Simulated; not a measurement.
# CO2: field gradients as cell or settings change, part 4 of 4

More tests of how the quadrupolar parameters of CO2 respond to changes of cell, atoms or settings. The cell is a structure deposited in the COD. Its positions were relaxed in an earlier run. Planned: a check of chi_scale; equal xy, yz and zx shear strains of +1 %; atom 10 (O) moved by 0.15 Å; all 8 O of one site replaced by S, ions relaxed.

DFT, PBE, plane-wave PAW, default files, scalar-relativistic, frozen cores, as far as a step names no other. The steps go on from the part before.

### Step 5. All 8 O of one site replaced by S, ions relaxed

The input, input.yaml:

```yaml
crystal:
  lattice:
    - [5.62, 0.0, 0.0]
    - [0.0, 5.62, 0.0]
    - [0.0, 0.0, 5.62]
  atoms:
    - { symbol: C, position: [0.0, 0.0, 0.0] }
    - { symbol: C, position: [0.5, 0.0, 0.5] }
    - { symbol: C, position: [0.5, 0.5, 0.0] }
    - { symbol: C, position: [0.0, 0.5, 0.5] }
    - { symbol: S, position: [0.1200165072, 0.1200165072, 0.1200165072] }
    - { symbol: S, position: [0.3799834928, 0.8799834928, 0.6200165072] }
    - { symbol: S, position: [0.6200165072, 0.3799834928, 0.8799834928] }
    - { symbol: S, position: [0.8799834928, 0.6200165072, 0.3799834928] }
    - { symbol: S, position: [0.8799834928, 0.8799834928, 0.8799834928] }
    - { symbol: S, position: [0.6200165072, 0.1200165072, 0.3799834928] }
    - { symbol: S, position: [0.3799834928, 0.6200165072, 0.1200165072] }
    - { symbol: S, position: [0.1200165072, 0.3799834928, 0.6200165072] }
kpoints:
  mp_grid: { grid: [5, 5, 5] }
scf:
  occupations: { method: fermi_dirac, width: 0.02 }
hamiltonian:
  xc: pbe
  pseudopotentials: { kind: paw, frozen_core: stored }
output:
  forces: true
  stress: true
  populations: true
  efg: { quadrupole_moments_barn: { S: -0.0694 } }
  write_density: true
  write_potential: true
  elf: true
  volumetric_format: npy
relax:
  f_tol: 0.02
  max_steps: 60
```

Run with:

```console
$ dft run input.yaml --threads 1 --pin off --max-ram 3072MiB --backend cpu --events-out ev --progress --plain --runs-dir out
```

The log of the run:

```text
Warning: output.stress: scf.convergence.dr2_threshold = 1e-7 eV (the SCF's general default) is looser than the 1.2e-9 eV advised for a printed stress (1e-10 eV for each atom of the cell: 12). What an SCF threshold leaves in a stress goes as its square root, and in the free energy as the threshold itself, and one threshold admits the most on a small cell: of the crystals measured, under no hybrid functional and no lock of the moments, on runs that ended without the residual-converged pass, on stresses that held no estimate of that error, the worst erred by over 100 MPa in a component at 1e-7 eV an atom and by under 5 at 1e-10. Every solve of this run answers to scf.convergence.dr2_threshold, and the tensor of one is reported: a single SCF on the reported geometry and on this run's grids (its basis.xc_grid and basis.ecutrho_ratio typed), with scf.convergence.dr2_threshold at 1.2e-9 eV or tighter, prints it and tightens no other solve. Else set scf.convergence.dr2_threshold to 1.2e-9 eV or tighter. The threshold is an SCF's pass mark: one that does not reach it within its budget of iterations ends unconverged, or closes short of it on a stop that the run arms, and scf.convergence.dr2_threshold's page says what that costs each kind of run
Warning: RAYON_NUM_THREADS=1 ignored (pool sized by the plan → 1); use --threads N
Engine: dft, x86_64-unknown-linux-gnu
Pseudopotentials: kind: paw
Pseudopotential: C, paw, valence charge 4, recommended cutoff 420 eV (normal), C.paw
Pseudopotential: S, paw, valence charge 6, recommended cutoff 420 eV (normal), S.paw
Functional definition: PBE
  parameter kappa = 0.804
  parameter beta = 0.06672455060314922
  exchange = pbe_x(kappa = kappa, mu = beta*pi^2/3)
  correlation = pbe_c(beta = beta)
Crystal: 12 atoms, lattice volume = 177.504 Å³
Basis set: ecut = 420 eV, 3431 PW (Γ), exchange–correlation on 80×80×80 points (8 copies of the dense FFT grid, shifted against one another)
Bands: 44, of which v1, the nominal top of the filled ones, is band 32 counted from 1 (31 counted from 0)
Symmetry: 24 space group operations
Space group: Pa-3 (ITA 205), of the structure as read, at distance tolerance 5.6e-5 Å
k-points: 11 of 125
Non-local potential: C, projectors of the file, l = 0: 2, l = 1: 2, l = 2: 1
Non-local potential: S, projectors of the file, l = 0: 2, l = 1: 2, l = 2: 2
PAW form: soft (Blöchl's): semilocal exchange-correlation on the pseudo side does not see the compensation charge
PAW one-centre angular grid: C, 110 points (default); XC on 64 Gauss nodes
PAW one-centre angular grid: S, 110 points (default); XC on 64 Gauss nodes
Initial density: superposition of atomic densities (neutral atoms: chi_scale 0, normalization atom), corrected by the library's trained network
Initial wavefunctions: pseudopotential atomic-orbital guess
Functional: x = pbe(κ = 0.804, μ = 0.2195149727645171), c = pbe(β = 0.06672455060314922)
SCF iter   1: F=—  HF=-8144.815292 eV  |F-HF|=—  |Δ(HF+E_count)|=         —  Δρ=1.15e-2  dr2=3.28e-1  ethr=1.77e-3  ⟨swp⟩=8.8  Hψ=2698  notcnv=0  defer=3
preconditioner: auto → Resta (q_TF=auto, 2.302 Å⁻¹)  ε∞=4.0  [insulator: Δε(μ)=2.928 eV  Ē_g=12.969 eV  σ=0.020 eV  W_gap=1.00  n_scr=32 (ndim 8)  ℏωp=22.3 eV  f_vac=0.000  D(μ)=0.00/eV (n_scr^D=0)  ε∞_Penn≈4.0]
SCF iter   2: F=—  HF=-8144.744929 eV  |F-HF|=—  |Δ(HF+E_count)|=   7.04e-2  Δρ=4.96e-3  dr2=3.67e-2  ethr=5.12e-4  ⟨swp⟩=2.5  Hψ=868  notcnv=0  defer=45
SCF iter   3: F=—  HF=-8144.705147 eV  |F-HF|=—  |Δ(HF+E_count)|=   3.98e-2  Δρ=1.64e-3  dr2=4.11e-3  ethr=5.73e-5  ⟨swp⟩=3.0  Hψ=857  notcnv=0  defer=45
SCF iter   4: F=—  HF=-8144.708810 eV  |F-HF|=—  |Δ(HF+E_count)|=   3.66e-3  Δρ=3.68e-4  dr2=2.06e-4  ethr=6.43e-6  ⟨swp⟩=2.8  Hψ=842  notcnv=0  defer=45
SCF iter   5: F=—  HF=-8144.709002 eV  |F-HF|=—  |Δ(HF+E_count)|=   1.92e-4  Δρ=7.38e-5  dr2=1.08e-5  ethr=3.23e-7  ⟨swp⟩=2.5  Hψ=745  notcnv=0  defer=45
SCF iter   6: F=-8144.709015 eV  HF=-8144.709014 eV  |F-HF|=4.43e-7  |Δ(HF+E_count)|=   1.22e-5  Δρ=1.32e-5  dr2=4.17e-7  ethr=1.56e-8  ⟨swp⟩=9.8  Hψ=3288  notcnv=0
SCF 1 converged in 6 iterations: F = -8144.709015 eV  dr2 = 4.17e-7
relax step   1: F+E_penalty+E_count = -8144.70901454 eV  Δ(F+E_penalty+E_count) = +0.000e0 eV  max|allowed force component| = 3.539e1 eV/Å  Δτ_max = 0.0000 Å  (6 SCF iters, dr2 threshold 1.00e-5 eV, accepted)
[... 10 lines left out ...]
relax step   2: F+E_penalty+E_count = -8200.63081370 eV  Δ(F+E_penalty+E_count) = -5.592e1 eV  max|allowed force component| = 9.127e0 eV/Å  Δτ_max = 0.1990 Å  (6 SCF iters, dr2 threshold 1.00e-4 eV, accepted)
[... 8 lines left out ...]
relax step   3: F+E_penalty+E_count = -8208.38865597 eV  Δ(F+E_penalty+E_count) = -7.758e0 eV  max|allowed force component| = 3.099e0 eV/Å  Δτ_max = 0.0954 Å  (6 SCF iters, dr2 threshold 1.00e-4 eV, accepted)
[... 10 lines left out ...]
relax step   4: F+E_penalty+E_count = -8209.95083445 eV  Δ(F+E_penalty+E_count) = -1.562e0 eV  max|allowed force component| = 1.951e-1 eV/Å  Δτ_max = 0.0859 Å  (6 SCF iters, dr2 threshold 1.00e-4 eV, accepted)
[... 10 lines left out ...]
relax step   5: F+E_penalty+E_count = -8209.95975633 eV  Δ(F+E_penalty+E_count) = -8.922e-3 eV  max|allowed force component| = 2.294e-3 eV/Å  Δτ_max = 0.0065 Å  (6 SCF iters, dr2 threshold 2.38e-6 eV, accepted)
[... 14 lines left out ...]
relax step   6: F+E_penalty+E_count = -8209.95975633 eV  Δ(F+E_penalty+E_count) = -7.094e-11 eV  max|allowed force component| = 2.297e-3 eV/Å  Δτ_max = 0.0000 Å  (7 SCF iters, accepted)
NSCF: frozen V_eff on 11 k-points
the band table was solved once a step of the walk had ended and its energy, with any forces and stress, was formed, with the checks that follow a solve (2401 applications of the Hamiltonian). They found nothing against the state; the energy, forces and stress were not computed again (output.eigenvalues in the input reference)
SCF converged after 7 iterations
Free energy (F): -8209.959756 eV
Harris-Foulkes:  -8209.959756 eV  (|F-HF|=1.82e-12)
Internal energy: -8209.959756 eV  (E = F + TS)
E sigma→0 (E₀):  -8209.959756 eV
Fermi energy:    7.935653 eV
--- Per-component energies (eV) ---
  E_band       = -4.374373
  E_kinetic    = 1228.849328
  E_local      = -1364.614592  (includes V_loc(G=0)·N_el)
  E_nonlocal   = 348.801837
  E_hartree    = 394.477797
  E_xc         = -970.678368
  E_vxc        = -939.478277  (∫ρ·V_xc dr)
  E_paw        = -5200.208849  (= ΣΔE_a)
  E_vpaw       = -66.888305  (= ΣTr[D̂ρ^β])
  E_aug_tail   = 0.000041  (compensation charges beyond the density's cutoff)
  E_ewald      = -2646.586951
  E_smearing   = -0.000000  (= −TS)
  E_closure    = -0.000000  (closes the sum)
  Σ components = -8209.959756   (vs F -8209.959756, Δ=0.00e0)
--- Forces (eV/Å), atoms counted from 1 ---
  atom   1  C      0.00000000    -0.00000000    -0.00000000
  atom   2  C      0.00000000     0.00000000    -0.00000000
  atom   3  C      0.00000000     0.00000000     0.00000000
  atom   4  C      0.00000000    -0.00000000    -0.00000000
  atom   5  S     -0.00229657    -0.00229657    -0.00229657
  atom   6  S      0.00229657     0.00229657    -0.00229657
  atom   7  S     -0.00229657     0.00229657     0.00229657
  atom   8  S      0.00229657    -0.00229657     0.00229657
  atom   9  S      0.00229657     0.00229657     0.00229657
  atom  10  S     -0.00229657    -0.00229657     0.00229657
  atom  11  S      0.00229657    -0.00229657    -0.00229657
  atom  12  S     -0.00229657     0.00229657    -0.00229657
  max |Σ_I F_I| component: 1.78e-17 eV/Å
--- Stress (GPa, compression-positive) ---
       23.589211       0.000000       0.000000
        0.000000      23.589211       0.000000
        0.000000       0.000000      23.589211
  P = ⅓ Tr σ = 23.5892 GPa (235.892 kbar)
--- PAW observables at the nuclei: V_zz in 10²¹ V/m², potentials from the cell's mean, atoms counted from 1 ---
  atom   1  C  V_zz =    -2.891158   η = 0.0000   by run symmetry: allowed
            electrostatic potential = -413.276399 V   contact ρ = none
  atom   2  C  V_zz =    -2.891158   η = 0.0000   by run symmetry: allowed
            electrostatic potential = -413.276399 V   contact ρ = none
  atom   3  C  V_zz =    -2.891158   η = 0.0000   by run symmetry: allowed
            electrostatic potential = -413.276399 V   contact ρ = none
  atom   4  C  V_zz =    -2.891158   η = 0.0000   by run symmetry: allowed
            electrostatic potential = -413.276399 V   contact ρ = none
  atom   5  S  V_zz =    +7.167275   η = 0.0000   by run symmetry: allowed   C_q = -12.0273 MHz
            electrostatic potential = -1632.757846 V   contact ρ = none
  atom   6  S  V_zz =    +7.167275   η = 0.0000   by run symmetry: allowed   C_q = -12.0273 MHz
            electrostatic potential = -1632.757846 V   contact ρ = none
  atom   7  S  V_zz =    +7.167275   η = 0.0000   by run symmetry: allowed   C_q = -12.0273 MHz
            electrostatic potential = -1632.757846 V   contact ρ = none
  atom   8  S  V_zz =    +7.167275   η = 0.0000   by run symmetry: allowed   C_q = -12.0273 MHz
            electrostatic potential = -1632.757846 V   contact ρ = none
  atom   9  S  V_zz =    +7.167275   η = 0.0000   by run symmetry: allowed   C_q = -12.0273 MHz
            electrostatic potential = -1632.757846 V   contact ρ = none
  atom  10  S  V_zz =    +7.167275   η = 0.0000   by run symmetry: allowed   C_q = -12.0273 MHz
            electrostatic potential = -1632.757846 V   contact ρ = none
  atom  11  S  V_zz =    +7.167275   η = 0.0000   by run symmetry: allowed   C_q = -12.0273 MHz
            electrostatic potential = -1632.757846 V   contact ρ = none
  atom  12  S  V_zz =    +7.167275   η = 0.0000   by run symmetry: allowed   C_q = -12.0273 MHz
            electrostatic potential = -1632.757846 V   contact ρ = none
--- Band table (eV; the first three rows and the last of 11) ---
  k-point 0: bands = ["-10.6131", "-9.0663", "-9.0663", "-9.0663", "-7.5017", "-7.5017", "-7.5017", "-6.5554", "-0.8733", "-0.8733", "-0.8733", "-0.3895", "-0.3895", "-0.3895", "-0.2305", "1.3876", "1.3876", "1.9777", "2.6186", "2.6186", "2.6186", "3.0865", "3.0865", "3.0865", "4.5608", "4.5608", "4.5608", "5.6710", "5.6710", "5.6710", "7.2785", "7.2785", "9.3870", "9.3870", "9.3870", "9.8418", "9.8418", "11.0458", "11.0458", "11.0458", "12.3738", "13.1428", "13.1428", "13.1428"]
[... 3 lines left out ...]
--- Relaxed structure (6 steps of the walk, 6 accepted, 0 SCFs on fresh bases) ---
  F+E_penalty+E_count = -8209.95975633 eV   max|allowed force component| = 2.297e-3 eV/Å
  atoms:
    - { symbol: C, position: [2.983806690588791e-18, 1.337568516470845e-18, 7.202292011766191e-19] }
    - { symbol: C, position: [0.5, 1.3375685164708534e-18, 0.5] }
    - { symbol: C, position: [0.5, 0.5, 7.202292011765986e-19] }
    - { symbol: C, position: [2.9838066905888403e-18, 0.5, 0.5] }
    - { symbol: S, position: [0.15842321647655122, 0.15842321647655122, 0.15842321647655122] }
    - { symbol: S, position: [0.3415767835234488, 0.8415767835234488, 0.6584232164765513] }
    - { symbol: S, position: [0.6584232164765513, 0.34157678352344883, 0.8415767835234488] }
    - { symbol: S, position: [0.8415767835234488, 0.6584232164765513, 0.34157678352344883] }
    - { symbol: S, position: [0.8415767835234488, 0.8415767835234488, 0.8415767835234489] }
    - { symbol: S, position: [0.6584232164765513, 0.15842321647655122, 0.34157678352344883] }
    - { symbol: S, position: [0.34157678352344883, 0.6584232164765513, 0.15842321647655122] }
    - { symbol: S, position: [0.15842321647655122, 0.34157678352344883, 0.6584232164765513] }
--- Löwdin populations: 12 sites ---
  site symbol       q [e]
     0      C      4.3391
     1      C      4.3391
     2      C      4.3391
     3      C      4.3391
     4      S      5.7230
     5      S      5.7230
     6      S      5.7230
     7      S      5.7230
     8      S      5.7230
     9      S      5.7230
    10      S      5.7230
    11      S      5.7230
  spilling = 0.013433 (of n_electrons = 64.000000)
```

It took 25 s on 1 thread of Intel Xeon Platinum 8488C (Sapphire Rapids), shared host; peak memory 0.47 GiB.

Relaxation path:

```csv
step,energy change (eV),largest force component (eV/Å)
1,0.0000,35.387
2,-55.9218,9.127
3,-63.6796,3.099
4,-65.2418,0.195
5,-65.2507,0.002
6,-65.2507,0.002
```

Atom 6 and its like (S) moved farthest, 0.374 Å; the mean move was 0.249 Å.

At the end: gap on the mesh 1.33 eV, largest force 0.004 eV/Å, pressure 23.6 GPa.

Against step 1 (V_zz in 10²¹ V/m²):

```csv
site,atoms,"V_zz, PBE, rigid cores","V_zz, swapped","η, PBE, rigid cores","η, swapped"
C,"1, 2, 3, …",-2.63,-2.89,0.00,0.00
```

Site by site (atoms counted from 1):

| site | atoms | first shell | V_zz (10²¹ V/m²) | η | C_Q (MHz) |
| --- | --- | --- | --- | --- | --- |
| C | 1, 2, 3, 4 | 2 S at 1.54 Å, angle 180° | -2.89 | 0.00 | – |
| S | 5, 6, 7, 8, … | 1 C at 1.54 Å | 7.17 | 0.00 | -12.0 (³³S) |

Direction of the V_zz axis (Cartesian unit vector):

```csv
site,atom,x,y,z
C,1,0.58,0.58,0.58
S,5,0.58,0.58,0.58
```

The sizes of the gradients above 0.15 moved by 10 % at C (-2.63 to -2.89). With rigid cores the core electrons don't respond to the crystal's field.

Density in a lattice plane of the grid's cell (edges 5.62 and 5.62 Å, at 0.000 of the third edge), which holds C.

Values in e/Å³, 12 rows by 12 columns:
```
1.51 0.79 0.25 0.10 0.06 0.04 0.03 0.05 0.13 0.35 0.74 1.42
0.54 0.25 0.12 0.13 0.16 0.13 0.07 0.07 0.17 0.44 0.70 0.74
0.19 0.10 0.13 0.29 0.43 0.35 0.19 0.10 0.13 0.30 0.44 0.35
0.07 0.07 0.17 0.43 0.69 0.75 0.54 0.25 0.12 0.13 0.16 0.13
0.03 0.05 0.13 0.35 0.75 1.43 1.51 0.79 0.25 0.10 0.06 0.04
0.02 0.03 0.07 0.19 0.54 1.51 1.78 1.51 0.54 0.19 0.07 0.03
0.03 0.04 0.06 0.10 0.25 0.79 1.51 1.43 0.75 0.35 0.13 0.05
0.07 0.13 0.16 0.13 0.12 0.25 0.54 0.75 0.69 0.43 0.17 0.07
0.19 0.35 0.44 0.30 0.13 0.10 0.19 0.35 0.43 0.29 0.13 0.10
0.54 0.74 0.70 0.44 0.17 0.07 0.07 0.13 0.16 0.13 0.12 0.25
1.51 1.42 0.74 0.35 0.13 0.05 0.03 0.04 0.06 0.10 0.25 0.79
1.73 1.51 0.54 0.19 0.07 0.03 0.02 0.03 0.07 0.19 0.54 1.51
```
Columns run along the first of these edges and rows up along the second, over one cell in 12 and 12 even steps from the bottom left corner. Atoms in the plane (fractional): C at (0.00, 0.00), C at (0.50, 0.50).

ELF in the same plane.

Values, 12 rows by 12 columns:
```
0.61 0.63 0.40 0.09 0.06 0.06 0.03 0.05 0.31 0.61 0.72 0.83
0.70 0.38 0.09 0.21 0.53 0.45 0.12 0.05 0.36 0.74 0.74 0.74
0.37 0.08 0.18 0.69 0.79 0.68 0.37 0.08 0.19 0.69 0.79 0.67
0.11 0.05 0.36 0.74 0.74 0.74 0.69 0.38 0.09 0.22 0.52 0.44
0.02 0.05 0.31 0.61 0.73 0.84 0.65 0.65 0.40 0.09 0.06 0.05
0.02 0.03 0.11 0.37 0.69 0.65 0.05 0.65 0.69 0.37 0.11 0.03
0.02 0.05 0.06 0.09 0.40 0.65 0.65 0.84 0.73 0.61 0.31 0.05
0.11 0.44 0.52 0.22 0.09 0.38 0.69 0.74 0.74 0.74 0.36 0.05
0.37 0.67 0.79 0.69 0.19 0.08 0.37 0.68 0.79 0.69 0.18 0.08
0.70 0.74 0.74 0.74 0.36 0.05 0.12 0.45 0.53 0.21 0.09 0.38
0.61 0.83 0.72 0.61 0.31 0.05 0.03 0.06 0.06 0.09 0.40 0.63
0.01 0.61 0.70 0.37 0.11 0.02 0.02 0.02 0.11 0.37 0.70 0.61
```
Columns run along the first of these edges and rows up along the second, over one cell in 12 and 12 even steps from the bottom left corner. Atoms in the plane (fractional): C at (0.00, 0.00), C at (0.50, 0.50).

Both are smooth fields of the valence electrons: close to the nuclei they are not physical.

Maxima of ELF outside the ion cores: 0.92 beside S, off the lines to its neighbours, 0.8 Å from S; 0.87 on the C–S line, 0.7 Å from C.

### Step 6. Spectra that follow from step 5

These are for the changed cell of step 5 (all 8 O of one site replaced by S, ions relaxed; gap on the mesh 1.33 eV, largest force 0.004 eV/Å, pressure 23.6 GPa), a hypothetical CS2 in the parent's cell.

³³S (I = 3/2, Q = -69.40 mb) at 28.2 T, Larmor frequency 92.3 MHz. Second-order quadrupolar shifts of the central transition; chemical shifts are not computed, so all sites share one zero.

```csv
site,count,C_Q (MHz),η,ν_Q (MHz),δ_QIS (ppm)
S,8,-12.0,0.00,6.01,-424.8
```

³³S central transition, static powder:

(kHz, intensity): (-142.1, 1), (-132.2, 85), (-122.3, 100), (-112.4, 63), (-102.6, 51), (-92.7, 45), (-82.8, 40), (-73.0, 38), (-63.1, 36), (-53.2, 35), (-43.4, 33), (-33.5, 33), (-23.6, 33), (-13.8, 32), (-3.9, 32), (6.0, 26), (15.8, 27), (25.7, 29), (35.6, 31), (45.4, 36), (55.3, 44), (65.2, 71), (75.0, 61), (84.9, 0)

### Step 7. Summary of results

This closing draws on all 4 parts.

| quantity | value |
| --- | --- |
| state (step 1) | gap on the mesh 6.79 eV, largest force 0.019 eV/Å, pressure 1.4 GPa |
| V_zz by site, step 1 (10²¹ V/m²) | C -2.63, O 7.51 |
| largest C_Q in size, step 1 | 4.64 MHz, ¹⁷O at O |
| step 2 (scf.initial_density.chi_scale = 0.0) against step 1 | less than 0.1 % at any site |
| step 3 (equal xy, yz and zx shear strains of +1 %) against step 1 | 1.2 % in the median, 7 % at the site that moves most (small gradients counted from 0.15; O, 7.51 to 8.06) |
| step 4 (atom 10 (O) moved by 0.15 Å) against step 1 | 0.3 % in the median, 58 % at the site that moves most (small gradients counted from 0.15; O, 7.51 to 3.18) |
| step 5 (all 8 O of one site replaced by S, ions relaxed) against step 1 | 10 % at C (-2.63 to -2.89) |

Site O (1 C at 1.17 Å) carries the largest gradient. Against step 1, step 3 (equal xy, yz and zx shear strains of +1 %) moves the gradients by up to 7 % at the worst site (1.2 % in the median). Against step 1, step 4 (atom 10 (O) moved by 0.15 Å) moves the gradients by up to 58 % at the worst site (0.3 % in the median). Against step 1, step 5 (all 8 O of one site replaced by S, ions relaxed) moves the gradients by up to 10 %. For step 5: at 28.2 T the ³³S line of the largest coupling listed spans about 200 kHz, too broad for magic-angle spinning to narrow; it calls for wide-line methods.

The gaps are Kohn-Sham values of a semilocal functional, not quasiparticle or optical gaps. Such gaps usually fall short of the measured ones.
